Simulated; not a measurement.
# GeH5 (doublet): correlated methods under varied settings at distance Ge1–H5 along a hydrogen transfer = 1.850 Å

What do other methods and options give for GeH5 (doublet) at this geometry, and how long do they take?

Method: the settings change from run to run; program: unnamed code, Gaussian basis.

7 further runs of the same task are left out: 7 that didn't finish.

### 1 What is computed

The geometry derives from fragments relaxed apart (PBE0/def2-TZVP) and kept rigid, so it is no stationary point. A hydrogen atom is moved between rigid fragments. No spin-orbit coupling is included. The filled d shell of Ge may be among the frozen orbitals whatever the setting's name suggests; the logs give the count.

6 atoms, charge 0, spin multiplicity 2.

Atoms are counted from 1 here; the program's logs count them from 0.

Bond lengths: Ge1–H2 1.534 Å, Ge1–H3 1.534 Å, Ge1–H4 1.534 Å, Ge1–H5 1.850 Å, H5–H6 0.745 Å. Angles: H2–Ge1–H3 109.5°, H2–Ge1–H4 109.5°, H2–Ge1–H5 109.5°, H3–Ge1–H4 109.5°, H3–Ge1–H5 109.5°, H4–Ge1–H5 109.5°, Ge1–H5–H6 180.0°.

Coordinates:

```tsv
atom	x (Å)	y (Å)	z (Å)
Ge1	-0.0378	0.0000	0.0000
H2	-0.5492	1.4466	0.0000
H3	-0.5492	-0.7233	1.2528
H4	-0.5492	-0.7233	-1.2528
H5	1.8122	0.0000	0.0000
H6	2.5572	0.0000	0.0000
```

### 2 BCCD on ROHF/STO-3G

File in.yaml:

```yaml
crystal:
  periodic: [false, false, false]
  atoms:
    - {symbol: Ge, position_ang: [-0.037767, 0.000000, 0.000000]}
    - {symbol: H, position_ang: [-0.549217, 1.446599, 0.000000]}
    - {symbol: H, position_ang: [-0.549217, -0.723300, 1.252791]}
    - {symbol: H, position_ang: [-0.549217, -0.723299, -1.252792]}
    - {symbol: H, position_ang: [1.812233, 0.000000, 0.000000]}
    - {symbol: H, position_ang: [2.557233, 0.000000, 0.000000]}
basis:
  gaussian: {orbitals: STO-3G}
magnetization: {spin_polarized: false, initial_magnetization: 1}
correlation: {method: bccd, electrons: all}
```

The run is started by

```console
> dft run in.yaml --threads 1 --pin off --events-out ev --progress --plain --max-ram 2393MiB
```

Standard output:

```text
Functional definition: HF
  name "HF"
  cite "Fock, Z. Phys. 61, 126 (1930) doi:10.1007/BF01340294"
  parent pbe
  exchange = exact_x
  correlation = 0
242 factors; integrals over basis functions are off by at most 2.3e-5 eV
mean field evaluation 1: about -55906.2397 eV, gradient 5.7e0 eV
mean field evaluation 2: about -55906.2469 eV, gradient 5.7e0 eV
mean field evaluation 4: about -55906.5418 eV, gradient 2.4e-1 eV
mean field evaluation 8: about -55906.5426 eV, gradient 6.2e-4 eV
mean field -55906.54256428 eV, -2054.5275444217 hartree, gradient 1.3e-6 eV, S^2 0.750000; 0 other end points of the search recorded, 0 dependent functions left out
mean field evaluation 16: about -55906.2127 eV, gradient 5.3e0 eV
reference -55906.54256428 eV, -2054.5275444217 hartree; 19, 18 occupied and 4, 5 virtual orbitals, 242 factors
second order -1.31489762 eV of doubles, -0.03341288 eV of singles
cycle   1  -1.79450191 eV  change   -4.4e-1 eV  update   5.6e-2
cycle   2  -2.03994995 eV  change   -2.5e-1 eV  update   2.2e-2
cycle   3  -2.04346286 eV  change   -3.5e-3 eV  update   4.6e-3
cycle   4  -2.04353555 eV  change   -7.3e-5 eV  update   2.4e-3
cycle   5  -2.04433539 eV  change   -8.0e-4 eV  update   6.5e-4
cycle   6  -2.04432402 eV  change    1.1e-5 eV  update   2.2e-4
cycle   7  -2.04427079 eV  change    5.3e-5 eV  update   8.0e-5
cycle   8  -2.04430427 eV  change   -3.3e-5 eV  update   2.7e-5
Total energy: -55908.58686855 eV, -2054.6026712181 hartree
```

Wall time 0.63 s (1 thread of Intel Xeon Platinum 8375C at 2.90GHz, shared host).

From the report: correlation -2.0443 eV; largest double amplitude 0.06.

### 3 HF/6-31G

in.yaml: that of step 2 with these lines changed.

```diff
@@ -10,4 +10,6 @@
 basis:
-  gaussian: {orbitals: STO-3G}
-magnetization: {spin_polarized: false, initial_magnetization: 1}
-correlation: {method: bccd, electrons: all}
+  gaussian: {orbitals: 6-31G}
+magnetization: {spin_polarized: true, initial_magnetization: 1}
+hamiltonian: {xc: hf}
+scf: {lower_state_search: off}
+output: {orbitals: {seedname: orbitals}}
```

Launched as before.

Standard output:

```text
Functional definition: HF
  name "HF"
  cite "Fock, Z. Phys. 61, 126 (1930) doi:10.1007/BF01340294"
  parent pbe
  exchange = exact_x
  correlation = 0
these checks for a lower state are left out or cut short: stability, starts, cluster_reference, orbital_swaps, neighbouring_geometries, increment
410 factors; integrals over basis functions are off by at most 1.0e-3 eV
mean field evaluation 1: about -56539.3473 eV, gradient 7.0e0 eV
mean field evaluation 2: about -56539.3493 eV, gradient 7.0e0 eV
mean field evaluation 4: about -56539.8860 eV, gradient 1.2e0 eV
mean field evaluation 8: about -56539.9003 eV, gradient 1.9e-4 eV
mean field -56539.90016967 eV, -2077.8030071147 hartree, gradient 4.6e-6 eV, S^2 0.764163; 0 other end points of the search recorded, 0 dependent functions left out
reference -56539.90016967 eV, -2077.8030071147 hartree; 19, 18 occupied and 20, 21 virtual orbitals, 410 factors
Total energy: -56539.90016967 eV, -2077.8030071147 hartree
Checks for a lower state left out: stability, starts, cluster_reference, orbital_swaps, neighbouring_geometries, increment
```

Run time: 0.42 s. Hardware: 1 thread of Intel Xeon Platinum 8375C at 2.90GHz, shared host.

From the report: ⟨S²⟩ of the determinant 0.764 (pure doublet: 0.75).

### 4 BCCD(T) on ROHF/cc-pVDZ

in.yaml: that of step 3 with these lines changed.

```diff
@@ -10,6 +10,6 @@
 basis:
-  gaussian: {orbitals: 6-31G}
-magnetization: {spin_polarized: true, initial_magnetization: 1}
-hamiltonian: {xc: hf}
-scf: {lower_state_search: off}
-output: {orbitals: {seedname: orbitals}}
+  gaussian: {orbitals: cc-pVDZ}
+magnetization: {spin_polarized: false, initial_magnetization: 1}
+hamiltonian: {pseudopotentials: {relativity: scalar}}
+correlation: {method: bccd_t, electrons: outside_noble_gas}
+output: {forces: true}
```

Launched as before.

Standard output:

```text
Functional definition: HF
  name "HF"
  cite "Fock, Z. Phys. 61, 126 (1930) doi:10.1007/BF01340294"
  parent pbe
  exchange = exact_x
  correlation = 0
539 factors; integrals over basis functions are off by at most 1.2e-3 eV
mean field evaluation 1: about -57013.7599 eV, gradient 9.2e0 eV
mean field evaluation 2: about -57013.7617 eV, gradient 9.2e0 eV
mean field evaluation 4: about -57014.3424 eV, gradient 5.5e-1 eV
mean field evaluation 8: about -57014.3452 eV, gradient 3.7e-5 eV
mean field evaluation 16: about -57014.3448 eV, gradient 1.5e-1 eV
mean field -57014.34520633 eV, -2095.2385406216 hartree, gradient 9.7e-7 eV, S^2 0.750000; 0 other end points of the search recorded, 0 dependent functions left out
14 core orbitals not correlated: weight in the atoms' cores, before any rotation towards them, 0.999 or more for the frozen orbitals, at most 0.000 for the correlated occupied ones
reference -57014.34520633 eV, -2095.2385406216 hartree; 5, 4 occupied and 33, 34 virtual orbitals, 539 factors
second order -3.42345560 eV of doubles, -0.05447414 eV of singles
cycle   1  -4.15926182 eV  change   -6.8e-1 eV  update   5.9e-2
cycle   2  -4.39063245 eV  change   -2.3e-1 eV  update   2.1e-2
cycle   3  -4.39447899 eV  change   -3.8e-3 eV  update   5.6e-3
cycle   4  -4.39275087 eV  change    1.7e-3 eV  update   1.7e-3
cycle   5  -4.39185756 eV  change    8.9e-4 eV  update   6.9e-4
cycle   6  -4.39181771 eV  change    4.0e-5 eV  update   2.4e-4
cycle   7  -4.39192225 eV  change   -1.0e-4 eV  update   7.4e-5
cycle   8  -4.39192926 eV  change   -7.0e-6 eV  update   2.3e-5
cycle   9  -4.39191955 eV  change    9.7e-6 eV  update   6.5e-6
cycle  10  -4.39192256 eV  change   -3.0e-6 eV  update   2.3e-6
perturbative correction -0.07687659 eV, -0.0028251625 hartree
the calculation of the forces begins
Total energy: -57018.81400548 eV, -2095.4027659611 hartree
Relativity: scalar
Atom 0 at    -0.037767     0.000000     0.000000 Å, force    -1.647304    -0.000000    -0.000000 eV/Å
Atom 1 at    -0.549217     1.446599     0.000000 Å, force    -0.034124     0.172735     0.000000 eV/Å
Atom 2 at    -0.549217    -0.723300     1.252791 Å, force    -0.034124    -0.086367     0.149592 eV/Å
Atom 3 at    -0.549217    -0.723299    -1.252792 Å, force    -0.034124    -0.086367    -0.149592 eV/Å
Atom 4 at     1.812233     0.000000     0.000000 Å, force    -0.760365     0.000000    -0.000000 eV/Å
Atom 5 at     2.557233     0.000000     0.000000 Å, force     2.510041    -0.000000     0.000000 eV/Å
Dipole moment:     0.088591     0.000000    -0.000000 e Å
```

Run time: 4.4 s. Hardware: 1 thread of Intel Xeon Platinum 8375C at 2.90GHz, shared host.

From the report: correlation -4.4688 eV; largest double amplitude 0.03.

### 5 NEVPT4(SD)(5,6)/STO-3G

in.yaml: that of step 4 with these lines changed.

```diff
@@ -10,6 +10,4 @@
 basis:
-  gaussian: {orbitals: cc-pVDZ}
+  gaussian: {orbitals: STO-3G}
 magnetization: {spin_polarized: false, initial_magnetization: 1}
-hamiltonian: {pseudopotentials: {relativity: scalar}}
-correlation: {method: bccd_t, electrons: outside_noble_gas}
-output: {forces: true}
+correlation: {method: fic_nevpt4_sd, electrons: valence, active_space: {window: {electrons: 5, orbitals: 6}}}
```

The command is unchanged.

Standard output:

```text
Functional definition: HF
  name "HF"
  cite "Fock, Z. Phys. 61, 126 (1930) doi:10.1007/BF01340294"
  parent pbe
  exchange = exact_x
  correlation = 0
242 factors; integrals over basis functions are off by at most 2.3e-5 eV
mean field evaluation 1: about -55906.2397 eV, gradient 5.7e0 eV
mean field evaluation 2: about -55906.2469 eV, gradient 5.7e0 eV
mean field evaluation 4: about -55906.5418 eV, gradient 2.4e-1 eV
mean field evaluation 8: about -55906.5426 eV, gradient 6.2e-4 eV
mean field -55906.54256428 eV, -2054.5275444217 hartree, gradient 1.3e-6 eV, S^2 0.750000; 0 other end points of the search recorded, 0 dependent functions left out
reference -55906.54256428 eV, -2054.5275444217 hartree; 19, 18 occupied and 4, 5 virtual orbitals, 242 factors
state -55907.55319340 eV, -2054.5646843567 hartree
state -55907.55319340 eV, -2054.5646843567 hartree; corrected -55908.51085454 eV, -2054.5998777547 hartree
state -55907.44552900 eV, -2054.5607277632 hartree
state -55907.44552900 eV, -2054.5607277632 hartree; corrected -55908.50244148 eV, -2054.5995685805 hartree
state -55907.55319340 eV, -2054.5646843567 hartree; corrected -55908.51085454 eV, -2054.5998777547 hartree
2 active orbitals were swapped for others, from the solution at -55907.44541604 eV, -2054.5607236119 hartree to that at -55907.55312072 eV, -2054.5646816858 hartree; typed "places" are swapped only where nearly empty or full, and so, without "given_window_search", are "orbital_numbers", "shells" and a window whose orbitals a file names under [Active]
Total energy: -55908.51085454 eV, -2054.5998777547 hartree
```

It took 1.9 s on 1 thread of Intel Xeon Platinum 8375C at 2.90GHz, shared host.

From the report: 300 determinants; active occupations 1.98, 1.97, 1.00, 0.03, 0.02, 0.00.

### 6 CCSD(T) on ROHF/6-31G*

in.yaml: that of step 5 with these lines changed.

```diff
@@ -10,4 +10,4 @@
 basis:
-  gaussian: {orbitals: STO-3G}
+  gaussian: {orbitals: "6-31G*", fitting: {mean_field: def2-universal-jkfit}}
 magnetization: {spin_polarized: false, initial_magnetization: 1}
-correlation: {method: fic_nevpt4_sd, electrons: valence, active_space: {window: {electrons: 5, orbitals: 6}}}
+correlation: {method: ccsd_t, electrons: valence}
```

Same command.

Standard output:

```text
Functional definition: HF
  name "HF"
  cite "Fock, Z. Phys. 61, 126 (1930) doi:10.1007/BF01340294"
  parent pbe
  exchange = exact_x
  correlation = 0
356 factors; integrals over basis functions are off by at most 8.0e-2 eV
mean field evaluation 1: about -56540.9036 eV, gradient 9.0e0 eV
mean field evaluation 2: about -56541.3911 eV, gradient 2.7e0 eV
mean field evaluation 4: about -56541.4368 eV, gradient 2.2e-1 eV
mean field evaluation 8: about -56541.3918 eV, gradient 2.7e0 eV
mean field -56541.43752655 eV, -2077.8595039379 hartree, gradient 2.5e-6 eV, S^2 0.750000; 0 other end points of the search recorded, 0 dependent functions left out
mean field evaluation 16: about -56541.5495 eV, gradient 1.6e-1 eV
9 core orbitals not correlated: weight in the atoms' cores, before any rotation towards them, 1.000 or more for the frozen orbitals, at most 0.000 for the correlated occupied ones
reference -56541.43752655 eV, -2077.8595039379 hartree; 10, 9 occupied and 26, 27 virtual orbitals, 356 factors
second order -7.22909019 eV of doubles, -0.05870528 eV of singles
cycle   1  -7.26031729 eV  change    2.9e-2 eV  update   7.5e-2
cycle   2  -7.62183328 eV  change   -3.6e-1 eV  update   2.8e-2
cycle   3  -7.66328245 eV  change   -4.1e-2 eV  update   1.2e-2
cycle   4  -7.65838101 eV  change    4.9e-3 eV  update   3.1e-3
cycle   5  -7.65998330 eV  change   -1.6e-3 eV  update   1.0e-3
cycle   6  -7.65956577 eV  change    4.2e-4 eV  update   4.1e-4
cycle   7  -7.65948784 eV  change    7.8e-5 eV  update   1.4e-4
cycle   8  -7.65960808 eV  change   -1.2e-4 eV  update   5.4e-5
cycle   9  -7.65961037 eV  change   -2.3e-6 eV  update   1.4e-5
perturbative correction -0.13390239 eV, -0.0049208219 hartree
Total energy: -56549.23103931 eV, -2078.1459102492 hartree
```

It took 1.4 s on 1 thread of Intel Xeon Platinum 8375C at 2.90GHz, shared host.

From the report: correlation -7.7935 eV; T1 0.016; largest double amplitude 0.04.

### 7 MRCISD+Q(relaxed)(1,6)/6-31G*

in.yaml: that of step 6 with these lines changed.

```diff
@@ -10,4 +10,4 @@
 basis:
-  gaussian: {orbitals: "6-31G*", fitting: {mean_field: def2-universal-jkfit}}
+  gaussian: {orbitals: "6-31G*"}
 magnetization: {spin_polarized: false, initial_magnetization: 1}
-correlation: {method: ccsd_t, electrons: valence}
+correlation: {method: fic_mrcisd_q_relaxed, electrons: outside_noble_gas, active_space: {window: {electrons: 1, orbitals: 6}, states: [{multiplicity: 2, weights: [1, 1, 1]}], root: 2}}
```

Same command.

Standard output:

```text
Functional definition: HF
  name "HF"
  cite "Fock, Z. Phys. 61, 126 (1930) doi:10.1007/BF01340294"
  parent pbe
  exchange = exact_x
  correlation = 0
812 factors; integrals over basis functions are off by at most 1.4e-7 eV
mean field evaluation 1: about -56540.8838 eV, gradient 9.0e0 eV
mean field evaluation 2: about -56540.9019 eV, gradient 9.0e0 eV
mean field evaluation 4: about -56541.4347 eV, gradient 1.5e0 eV
mean field evaluation 8: about -56541.4398 eV, gradient 1.4e-3 eV
mean field -56541.43975928 eV, -2077.8595859890 hartree, gradient 4.1e-6 eV, S^2 0.750000; 0 other end points of the search recorded, 0 dependent functions left out
reference -56541.43975928 eV, -2077.8595859890 hartree; 19, 18 occupied and 26, 27 virtual orbitals, 812 factors
state -56541.32195904 eV, -2077.8552569104 hartree
state -56535.83296455 eV, -2077.6535400833 hartree
state -56535.83296453 eV, -2077.6535400824 hartree
contracted CI cycle   1: correlation 0.00000000 eV, 0.0000000000 hartree, residual 1.30e1 eV
contracted CI cycle   2: correlation -3.14210140 eV, -0.1154700967 hartree, residual 2.29e0 eV
contracted CI cycle   3: correlation -3.27342649 eV, -0.1202962047 hartree, residual 6.28e-1 eV
contracted CI cycle   4: correlation -3.28223079 eV, -0.1206197566 hartree, residual 1.29e-1 eV
contracted CI cycle   5: correlation -3.28263255 eV, -0.1206345212 hartree, residual 3.44e-2 eV
contracted CI cycle   6: correlation -3.28266302 eV, -0.1206356411 hartree, residual 9.22e-3 eV
contracted CI cycle   7: correlation -3.28266531 eV, -0.1206357252 hartree, residual 2.68e-3 eV
contracted CI cycle   8: correlation -3.28266550 eV, -0.1206357319 hartree, residual 8.16e-4 eV
state -56541.32195904 eV, -2077.8552569104 hartree; corrected -56544.86007685 eV, -2077.9852803413 hartree
contracted CI cycle   1: correlation -0.00000000 eV, -0.0000000000 hartree, residual 1.26e1 eV
contracted CI cycle   2: correlation -3.16431008 eV, -0.1162862506 hartree, residual 2.21e0 eV
contracted CI cycle   3: correlation -3.29866441 eV, -0.1212236810 hartree, residual 6.59e-1 eV
contracted CI cycle   4: correlation -3.30852099 eV, -0.1215859037 hartree, residual 1.64e-1 eV
contracted CI cycle   5: correlation -3.30931695 eV, -0.1216151548 hartree, residual 6.12e-2 eV
contracted CI cycle   6: correlation -3.30940744 eV, -0.1216184801 hartree, residual 1.98e-2 eV
contracted CI cycle   7: correlation -3.30941936 eV, -0.1216189185 hartree, residual 1.33e-2 eV
contracted CI cycle   8: correlation -3.30941950 eV, -0.1216189235 hartree, residual 9.87e-3 eV
contracted CI cycle   9: correlation -3.30941892 eV, -0.1216189022 hartree, residual 3.27e-3 eV
contracted CI cycle  10: correlation -3.30941935 eV, -0.1216189178 hartree, residual 1.72e-3 eV
contracted CI cycle  11: correlation -3.30941945 eV, -0.1216189216 hartree, residual 7.65e-4 eV
contracted CI cycle   1: correlation 0.00000000 eV, 0.0000000000 hartree, residual 1.26e1 eV
contracted CI cycle   2: correlation -3.16430016 eV, -0.1162858859 hartree, residual 2.21e0 eV
contracted CI cycle   3: correlation -3.29873682 eV, -0.1212263423 hartree, residual 6.59e-1 eV
contracted CI cycle   4: correlation -3.30858542 eV, -0.1215882717 hartree, residual 1.64e-1 eV
contracted CI cycle   5: correlation -3.30937690 eV, -0.1216173579 hartree, residual 6.04e-2 eV
contracted CI cycle   6: correlation -3.30946595 eV, -0.1216206304 hartree, residual 1.96e-2 eV
contracted CI cycle   7: correlation -3.30947495 eV, -0.1216209613 hartree, residual 6.08e-3 eV
contracted CI cycle   8: correlation -3.30947608 eV, -0.1216210026 hartree, residual 2.82e-3 eV
contracted CI cycle   9: correlation -3.30947635 eV, -0.1216210125 hartree, residual 1.37e-3 eV
contracted CI cycle  10: correlation -3.30947640 eV, -0.1216210143 hartree, residual 5.10e-4 eV
state -56535.83296455 eV, -2077.6535400833 hartree; corrected -56539.44660055 eV, -2077.7863387568 hartree
state -56535.83296453 eV, -2077.6535400824 hartree; corrected -56539.44660053 eV, -2077.7863387560 hartree
WARN: 3 active orbitals are nearly empty or full. The corrections depend on them more than the energy does, and are more stable in an active space without them
Total energy: -56539.44660053 eV, -2077.7863387560 hartree
```

Run time: 4.2 s. Hardware: 1 thread of Intel Xeon Platinum 8375C at 2.90GHz, shared host.

From the report: 5 determinants; active occupations (of the averaged states) 0.33, 0.33, 0.33, 0.00, 0.00, 0.00. The report marks this result as in doubt.

### 8 CCSDT on ROHF/cc-pVDZ

in.yaml: that of step 7 with these lines changed.

```diff
@@ -10,4 +10,5 @@
 basis:
-  gaussian: {orbitals: "6-31G*"}
+  gaussian: {orbitals: cc-pVDZ}
 magnetization: {spin_polarized: false, initial_magnetization: 1}
-correlation: {method: fic_mrcisd_q_relaxed, electrons: outside_noble_gas, active_space: {window: {electrons: 1, orbitals: 6}, states: [{multiplicity: 2, weights: [1, 1, 1]}], root: 2}}
+correlation: {method: ccsdt, electrons: outside_noble_gas}
+output: {forces: true}
```

Launched as before.

Standard output:

```text
Functional definition: HF
  name "HF"
  cite "Fock, Z. Phys. 61, 126 (1930) doi:10.1007/BF01340294"
  parent pbe
  exchange = exact_x
  correlation = 0
995 factors; integrals over basis functions are off by at most 2.5e-7 eV
mean field evaluation 1: about -56548.0192 eV, gradient 9.2e0 eV
mean field evaluation 2: about -56548.0211 eV, gradient 9.2e0 eV
mean field evaluation 4: about -56548.6063 eV, gradient 5.6e-1 eV
mean field evaluation 8: about -56548.6098 eV, gradient 3.9e-5 eV
mean field evaluation 16: about -56548.6093 eV, gradient 1.5e-1 eV
mean field -56548.60976407 eV, -2078.1230788053 hartree, gradient 1.1e-6 eV, S^2 0.750000; 0 other end points of the search recorded, 0 dependent functions left out
14 core orbitals not correlated: weight in the atoms' cores, before any rotation towards them, 0.999 or more for the frozen orbitals, at most 0.000 for the correlated occupied ones
reference -56548.60976407 eV, -2078.1230788053 hartree; 5, 4 occupied and 33, 34 virtual orbitals, 995 factors
second order -3.41775190 eV of doubles, -0.05510525 eV of singles
cycle   1  -4.14168184 eV  change   -6.7e-1 eV  update   6.2e-2
cycle   2  -4.46178403 eV  change   -3.2e-1 eV  update   2.5e-2
cycle   3  -4.47896501 eV  change   -1.7e-2 eV  update   7.3e-3
cycle   4  -4.48200095 eV  change   -3.0e-3 eV  update   3.2e-3
cycle   5  -4.48069271 eV  change    1.3e-3 eV  update   8.8e-4
cycle   6  -4.48037159 eV  change    3.2e-4 eV  update   3.6e-4
cycle   7  -4.48063970 eV  change   -2.7e-4 eV  update   1.6e-4
cycle   8  -4.48069120 eV  change   -5.1e-5 eV  update   5.7e-5
cycle   9  -4.48065807 eV  change    3.3e-5 eV  update   2.2e-5
cycle  10  -4.48065437 eV  change    3.7e-6 eV  update   8.5e-6
cycle  11  -4.48065698 eV  change   -2.6e-6 eV  update   3.6e-6
cycle  12  -4.48065684 eV  change    1.3e-7 eV  update   1.2e-6
cycle  13  -4.48065731 eV  change   -4.6e-7 eV  update   4.7e-7
the calculation of the forces begins
Total energy: -56553.09042138 eV, -2078.2877399242 hartree
Atom 0 at    -0.037767     0.000000     0.000000 Å, force    -1.592723    -0.000000     0.000000 eV/Å
Atom 1 at    -0.549217     1.446599     0.000000 Å, force    -0.062723     0.270830    -0.000000 eV/Å
Atom 2 at    -0.549217    -0.723300     1.252791 Å, force    -0.062723    -0.135415     0.234546 eV/Å
Atom 3 at    -0.549217    -0.723299    -1.252792 Å, force    -0.062723    -0.135415    -0.234546 eV/Å
Atom 4 at     1.812233     0.000000     0.000000 Å, force    -0.782799     0.000000    -0.000000 eV/Å
Atom 5 at     2.557233     0.000000     0.000000 Å, force     2.563691     0.000000     0.000000 eV/Å
Dipole moment:     0.090768     0.000000     0.000000 e Å
```

Run time: 54 s. Hardware: 1 thread of Intel Xeon Platinum 8375C at 2.90GHz, shared host; peak memory 0.86 GiB.

From the report: correlation -4.4807 eV; T1 0.017; largest double amplitude 0.04.

### 9 The runs in one table

Where basis and cores are those of an earlier UCCSDT(Q)/cc-pVDZ run (-56553.0956 eV), and the state is the same kind, the miss against it is given. † marks a result that the program doubts.

```tsv
level	correlated	functions	energy (eV)	from UCCSDT(Q) (meV)	time
BCCD on ROHF/STO-3G	all	23	-55908.5869		0.63 s
HF/6-31G		39	-56539.9002		0.42 s
BCCD(T) on ROHF/cc-pVDZ (relativity set)	outside noble gas	52	-57018.8140		4.4 s
NEVPT4(SD)(5,6)/STO-3G	valence	23	-55908.5109		1.9 s
CCSD(T) on ROHF/6-31G*	valence	45	-56549.2310		1.4 s
MRCISD+Q(relaxed)(1,6)/6-31G* (excited root 2 of an average) †	outside noble gas	45	-56539.4466		4.2 s
CCSDT on ROHF/cc-pVDZ	outside noble gas	52	-56553.0904	5.2	54 s
```

### 10 Outcome

| quantity | value |
| --- | --- |
| runs | 7 |
| quickest | HF/6-31G, 0.42 s |
| slowest | CCSDT on ROHF/cc-pVDZ, 54 s |

**Reading.** Total energies in different bases, with other cores or another treatment of relativity can't be set against each other. CCSDT on ROHF/cc-pVDZ took 129 times as long as HF/6-31G; the jobs differ in more than the method.
